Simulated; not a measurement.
# H₁₂MgN₂Si₄: a spread of methods and bases

Aim: run H₁₂MgN₂Si₄ under a spread of inputs, and see what each costs and gives.

Computed with an electronic-structure code, Gaussian basis. Level: the settings change from run to run.

### Step 1. The relaxed structure

An earlier PBE0-D4 in a triple-zeta def2 set relaxation fixed the geometry.

SMILES `[SiH3][N]([SiH3])[Mg][N]([SiH3])[SiH3]`, 19 atoms, charge 0, spin multiplicity 1.

Atoms are counted from 1 here; the program's logs count them from 0.

Bond lengths: Si1–N2 1.710 Å, Si1–H8 1.492 Å, Si1–H9 1.492 Å, Si1–H10 1.492 Å, N2–Si3 1.700 Å, N2–Mg4 1.924 Å, Si3–H11 1.523 Å, Si3–H12 1.489 Å, Si3–H13 1.489 Å, Mg4–N5 1.924 Å, N5–Si6 1.710 Å, N5–Si7 1.700 Å, Si6–H14 1.492 Å, Si6–H15 1.492 Å, Si6–H16 1.492 Å, Si7–H17 1.523 Å, Si7–H18 1.489 Å, Si7–H19 1.489 Å. Angles: N2–Si1–H8 112.5°, N2–Si1–H9 112.5°, N2–Si1–H10 109.0°, H8–Si1–H9 107.0°, H8–Si1–H10 107.8°, H9–Si1–H10 107.8°, Si1–N2–Si3 128.8°, Si1–N2–Mg4 130.3°, Si3–N2–Mg4 100.9°, N2–Si3–H11 102.2°, N2–Si3–H12 116.2°, N2–Si3–H13 116.2°, H11–Si3–H12 106.6°, H11–Si3–H13 106.6°, H12–Si3–H13 108.0°, N2–Mg4–N5 179.9°, Mg4–N5–Si6 130.3°, Mg4–N5–Si7 100.9° and more.

### Step 2. PBE0-DH/def2-SVP

Set apart from the defaults: high accuracy, the search for lower states set to light.

Input file in.yaml:

```yaml
crystal:
  periodic: [false, false, false]
  atoms:
    - {symbol: Si, position_ang: [3.052173, -0.029677, 1.247351]}
    - {symbol: N, position_ang: [1.785511, -0.654235, 0.283452]}
    - {symbol: Si, position_ang: [1.775964, -2.045095, -0.694611]}
    - {symbol: Mg, position_ang: [-0.002027, -0.000374, 0.001895]}
    - {symbol: N, position_ang: [-1.788442, 0.655827, -0.281248]}
    - {symbol: Si, position_ang: [-3.049185, 0.043757, -1.260786]}
    - {symbol: Si, position_ang: [-1.787370, 2.030733, 0.719234]}
    - {symbol: H, position_ang: [3.493340, -0.989285, 2.301498]}
    - {symbol: H, position_ang: [4.259870, 0.322286, 0.444677]}
    - {symbol: H, position_ang: [2.579285, 1.210502, 1.927871]}
    - {symbol: H, position_ang: [0.364578, -2.026531, -1.266510]}
    - {symbol: H, position_ang: [1.931118, -3.347058, 0.011803]}
    - {symbol: H, position_ang: [2.705780, -2.037895, -1.858027]}
    - {symbol: H, position_ang: [-2.574373, -1.191388, -1.949082]}
    - {symbol: H, position_ang: [-4.264140, -0.311832, -0.470749]}
    - {symbol: H, position_ang: [-3.479351, 1.014052, -2.309684]}
    - {symbol: H, position_ang: [-0.379429, 2.005539, 1.299216]}
    - {symbol: H, position_ang: [-2.724291, 2.002675, 1.876643]}
    - {symbol: H, position_ang: [-1.940910, 3.343800, 0.033354]}
basis:
  gaussian: {orbitals: def2-SVP}
hamiltonian: {xc: {name: PBE0-DH}}
accuracy: high
scf: {lower_state_search: light}
```

The run is started by

```bash
dft run in.yaml --threads 2 --pin off --events-out ev --progress --plain --max-ram 32768MiB --backend cpu
```

Log:

```text
Functional definition: PBE0-DH
  name "PBE0-DH"
  cite "Brémond & Adamo, J. Chem. Phys. 135, 024106 (2011) doi:10.1063/1.3604569"
  cite "Perdew, Burke & Ernzerhof, Phys. Rev. Lett. 77, 3865 (1996) doi:10.1103/PhysRevLett.77.3865"
  parameter a = 1/2
  parameter c = 1/8
  exchange = (1 - a)*pbe_x + a*exact_x
  correlation = (1 - c)*pbe_c + c*(mp2_os + mp2_ss)
4115 factors; integrals over basis functions are off by at most 3.7e-8 eV
mean field evaluation 1: about -40082.8377 eV, gradient 6.7e1 eV
mean field evaluation 2: about -40083.4085 eV, gradient 6.7e1 eV
mean field evaluation 4: about -40092.6426 eV, gradient 5.6e0 eV
mean field evaluation 8: about -40092.7618 eV, gradient 1.1e-1 eV
mean field evaluation 16: about -40092.7619 eV, gradient 2.2e-5 eV
mean field -40092.76186492 eV, -1473.3818226858 hartree, gradient 6.1e-8 eV, S^2 0.000000; 0 other end points of the search recorded, 0 dependent functions left out
23 core orbitals not correlated: weight in the atoms' cores, before any rotation towards them, 1.000 or more for the frozen orbitals, at most 0.000 for the correlated occupied ones
reference -40092.76186775 eV, -1473.3818227899 hartree; 24, 24 occupied and 131, 131 virtual orbitals, 4115 factors
second order -26.74422544 eV of doubles, -0.00000000 eV of singles
Total energy: -40096.10489593 eV, -1473.5046768096 hartree
```

Wall time 27 s (2 threads of AMD EPYC 7R13, shared host); peak memory 1.2 GiB.

### Step 3. wPBEh/6-31G

Options: atoms shaken by 0.08 Å, high accuracy.

Input file in.yaml:

```yaml
crystal:
  periodic: [false, false, false]
  atoms:
    - {symbol: Si, position_ang: [3.197269, -0.079713, 1.083724]}
    - {symbol: N, position_ang: [1.635351, -0.753814, 0.400628]}
    - {symbol: Si, position_ang: [1.789925, -2.170518, -0.655045]}
    - {symbol: Mg, position_ang: [-0.041658, -0.081425, -0.023191]}
    - {symbol: N, position_ang: [-1.806962, 0.662714, -0.289006]}
    - {symbol: Si, position_ang: [-2.882798, 0.084946, -1.201766]}
    - {symbol: Si, position_ang: [-1.768961, 2.104624, 0.724742]}
    - {symbol: H, position_ang: [3.569098, -1.124499, 2.285107]}
    - {symbol: H, position_ang: [4.203262, 0.246979, 0.482406]}
    - {symbol: H, position_ang: [2.571049, 1.163751, 1.816186]}
    - {symbol: H, position_ang: [0.282623, -1.921470, -1.169035]}
    - {symbol: H, position_ang: [1.944061, -3.428909, -0.034688]}
    - {symbol: H, position_ang: [2.808497, -2.056918, -1.956351]}
    - {symbol: H, position_ang: [-2.537770, -1.227414, -1.940731]}
    - {symbol: H, position_ang: [-4.247646, -0.279913, -0.409260]}
    - {symbol: H, position_ang: [-3.460076, 0.976647, -2.457144]}
    - {symbol: H, position_ang: [-0.467961, 2.079773, 1.230060]}
    - {symbol: H, position_ang: [-2.806150, 2.044704, 1.835190]}
    - {symbol: H, position_ang: [-1.908805, 3.403035, 0.226949]}
basis:
  gaussian: {orbitals: 6-31G}
hamiltonian: {xc: {name: wPBEh}}
accuracy: high
```

Launched as before.

Log:

```text
Functional definition: wPBEh
  name "wPBEh"
  cite "Heyd, Scuseria & Ernzerhof, J. Chem. Phys. 118, 8207 (2003) doi:10.1063/1.1564060"
  cite "Krukau, Vydrov, Izmaylov & Scuseria, J. Chem. Phys. 125, 224106 (2006) doi:10.1063/1.2404663"
  cite "Heyd & Scuseria, J. Chem. Phys. 120, 7274 (2004) doi:10.1063/1.1668634"
  cite "Ernzerhof & Perdew, J. Chem. Phys. 109, 3313 (1998) doi:10.1063/1.476928"
  cite "Perdew, Burke & Ernzerhof, Phys. Rev. Lett. 77, 3865 (1996) doi:10.1103/PhysRevLett.77.3865"
  parent pbe
  parameter a = 0.25
  parameter omega = 0.11/bohr
  exchange = wpbe_x - a*pbe_x_sr(omega) + a*exact_x_sr(omega)
  correlation = pbe_c
2870 factors; integrals over basis functions are off by at most 4.2e-8 eV
208 factors; integrals over basis functions are off by at most 1.4e-9 eV
mean field evaluation 1: about -40086.9763 eV, gradient 9.0e1 eV
mean field evaluation 2: about -40005.8707 eV, gradient 1.8e2 eV
mean field evaluation 4: about -40103.6811 eV, gradient 8.3e0 eV
mean field evaluation 8: about -40104.2342 eV, gradient 1.0e0 eV
mean field evaluation 16: about -40104.2380 eV, gradient 1.3e-4 eV
mean field -40104.23801878 eV, -1473.8035635611 hartree, gradient 1.7e-8 eV, S^2 0.000000; 0 other end points of the search recorded, 0 dependent functions left out
reference -40104.23802529 eV, -1473.8035638006 hartree; 47, 47 occupied and 60, 60 virtual orbitals, 2870 factors
Total energy: -40104.23802529 eV, -1473.8035638006 hartree
```

It took 11 s on 2 threads of AMD EPYC 7R13, shared host.

### Step 4. RPA/cc-pVTZ-DK

Set apart from the defaults: finite nuclei, high accuracy.

Input file in.yaml:

```yaml
crystal:
  periodic: [false, false, false]
  atoms:
    - {symbol: Si, position_ang: [3.052173, -0.029677, 1.247351]}
    - {symbol: N, position_ang: [1.785511, -0.654235, 0.283452]}
    - {symbol: Si, position_ang: [1.775964, -2.045095, -0.694611]}
    - {symbol: Mg, position_ang: [-0.002027, -0.000374, 0.001895]}
    - {symbol: N, position_ang: [-1.788442, 0.655827, -0.281248]}
    - {symbol: Si, position_ang: [-3.049185, 0.043757, -1.260786]}
    - {symbol: Si, position_ang: [-1.787370, 2.030733, 0.719234]}
    - {symbol: H, position_ang: [3.493340, -0.989285, 2.301498]}
    - {symbol: H, position_ang: [4.259870, 0.322286, 0.444677]}
    - {symbol: H, position_ang: [2.579285, 1.210502, 1.927871]}
    - {symbol: H, position_ang: [0.364578, -2.026531, -1.266510]}
    - {symbol: H, position_ang: [1.931118, -3.347058, 0.011803]}
    - {symbol: H, position_ang: [2.705780, -2.037895, -1.858027]}
    - {symbol: H, position_ang: [-2.574373, -1.191388, -1.949082]}
    - {symbol: H, position_ang: [-4.264140, -0.311832, -0.470749]}
    - {symbol: H, position_ang: [-3.479351, 1.014052, -2.309684]}
    - {symbol: H, position_ang: [-0.379429, 2.005539, 1.299216]}
    - {symbol: H, position_ang: [-2.724291, 2.002675, 1.876643]}
    - {symbol: H, position_ang: [-1.940910, 3.343800, 0.033354]}
basis:
  gaussian: {orbitals: cc-pVTZ-DK, nuclear_model: gaussian}
hamiltonian: {xc: {name: HF}}
correlation: {method: rpa}
accuracy: high
```

The run is started by

```bash
dft run in.yaml --threads 2 --pin off --events-out ev --progress --plain --max-ram 32768MiB --backend cuda --devices 0, --max-vram 18GiB
```

Log:

```text
Functional definition: HF
  name "HF"
  cite "Fock, Z. Phys. 61, 126 (1930) doi:10.1007/BF01340294"
  parent pbe
  exchange = exact_x
  correlation = 0
7235 factors; integrals over basis functions are off by at most 8.6e-8 eV
mean field evaluation 1: about -40107.6024 eV, gradient 5.7e1 eV
mean field evaluation 2: about -40108.1184 eV, gradient 5.8e1 eV
mean field evaluation 4: about -40116.0008 eV, gradient 5.8e0 eV
mean field evaluation 8: about -40116.1349 eV, gradient 2.0e-1 eV
mean field evaluation 16: about -40116.1353 eV, gradient 1.3e-8 eV
mean field -40116.13525589 eV, -1474.2407789609 hartree, gradient 3.0e-8 eV, S^2 0.000000; 0 other end points of the search recorded, 0 dependent functions left out
23 core orbitals not correlated: weight in the atoms' cores, before any rotation towards them, 1.000 or more for the frozen orbitals, at most 0.000 for the correlated occupied ones
reference -40116.13525589 eV, -1474.2407789609 hartree; 24, 24 occupied and 351, 351 virtual orbitals, 7235 factors
Total energy: -40150.80587938 eV, -1475.5149008736 hartree
Relativity: scalar
```

Wall time 17 s (1 × H100 (card shared with other runs) with 2 threads of AMD EPYC 7R13, shared host); peak host memory 4.6 GiB.

### Step 5. LC-wPBE/def2-mTZVPP

in.yaml, as its differences from that of step 4:

```diff
@@ -23,5 +23,3 @@
 basis:
-  gaussian: {orbitals: cc-pVTZ-DK, nuclear_model: gaussian}
-hamiltonian: {xc: {name: HF}}
-correlation: {method: rpa}
-accuracy: high
+  gaussian: {orbitals: def2-mTZVPP}
+hamiltonian: {xc: {name: LC-wPBE}}
```

The run is started by

```bash
dft run in.yaml --threads 2 --pin off --events-out ev --progress --plain --max-ram 32768MiB --backend cpu
```

Log:

```text
Functional definition: LC-wPBE
  name "LC-wPBE"
  cite "Vydrov & Scuseria, J. Chem. Phys. 125, 234109 (2006) doi:10.1063/1.2409292"
  cite "Heyd & Scuseria, J. Chem. Phys. 120, 7274 (2004) doi:10.1063/1.1668634"
  cite "Ernzerhof & Perdew, J. Chem. Phys. 109, 3313 (1998) doi:10.1063/1.476928"
  cite "Perdew, Burke & Ernzerhof, Phys. Rev. Lett. 77, 3865 (1996) doi:10.1103/PhysRevLett.77.3865"
  parent pbe
  parameter omega = 0.4/bohr
  exchange = pbe_x_sr(omega) + exact_x_lr(omega)
  correlation = pbe_c
2165 factors; their error is unknown
932 factors; integrals over basis functions are off by at most 8.7e-6 eV
mean field evaluation 1: about -40108.3923 eV, gradient 8.4e1 eV
mean field evaluation 2: about -40103.3194 eV, gradient 9.3e1 eV
mean field evaluation 4: about -40121.5134 eV, gradient 7.8e-1 eV
mean field evaluation 8: about -40121.4668 eV, gradient 1.1e-1 eV
mean field evaluation 16: about -40121.4668 eV, gradient 4.3e-5 eV
mean field -40121.46680163 eV, -1474.4367096528 hartree, gradient 4.3e-5 eV, S^2 0.000000; 0 other end points of the search recorded, 0 dependent functions left out
reference -40121.46680164 eV, -1474.4367096533 hartree; 47, 47 occupied and 183, 183 virtual orbitals, 2165 factors
Total energy: -40121.46680164 eV, -1474.4367096533 hartree
```

Run time: 7 s. Hardware: 2 threads of AMD EPYC 7R13, shared host.

### Step 6. SPW92/x2c-TZVPPall

in.yaml, as its differences from that of step 5:

```diff
@@ -23,3 +23,3 @@
 basis:
-  gaussian: {orbitals: def2-mTZVPP}
-hamiltonian: {xc: {name: LC-wPBE}}
+  gaussian: {orbitals: x2c-TZVPPall}
+hamiltonian: {xc: {name: SPW92}}
```

The run is started by

```bash
dft run in.yaml --threads 2 --pin off --events-out ev --progress --plain --max-ram 32768MiB --backend cuda --devices 0, --max-vram 18GiB
```

Log:

```text
Functional definition: SPW92
  name "SPW92"
  cite "Dirac, Proc. Camb. Phil. Soc. 26, 376 (1930) doi:10.1017/S0305004100016108"
  cite "Slater, Phys. Rev. 81, 385 (1951) doi:10.1103/PhysRev.81.385"
  cite "Perdew & Wang, Phys. Rev. B 45, 13244 (1992) doi:10.1103/PhysRevB.45.13244"
  exchange = slater_x
  correlation = pw_c
2514 factors; their error is unknown
mean field evaluation 1: about -40006.2527 eV, gradient 1.1e2 eV
mean field evaluation 2: about -39845.3904 eV, gradient 2.2e2 eV
mean field evaluation 4: about -40031.6363 eV, gradient 1.6e1 eV
mean field evaluation 8: about -40032.3077 eV, gradient 4.5e-1 eV
mean field evaluation 16: about -40032.2544 eV, gradient 8.7e-4 eV
mean field -40032.25438437 eV, -1471.1582137890 hartree, gradient 2.3e-5 eV, S^2 0.000000; 0 other end points of the search recorded, 0 dependent functions left out
reference -40032.25444824 eV, -1471.1582161362 hartree; 47, 47 occupied and 383, 383 virtual orbitals, 2514 factors
Total energy: -40032.25444824 eV, -1471.1582161362 hartree
Relativity: scalar
```

Run time: 5 s. Hardware: 1 × H100 (card shared with other runs) with 2 threads of AMD EPYC 7R13, shared host.

(Part 1 of 2 ends here.)
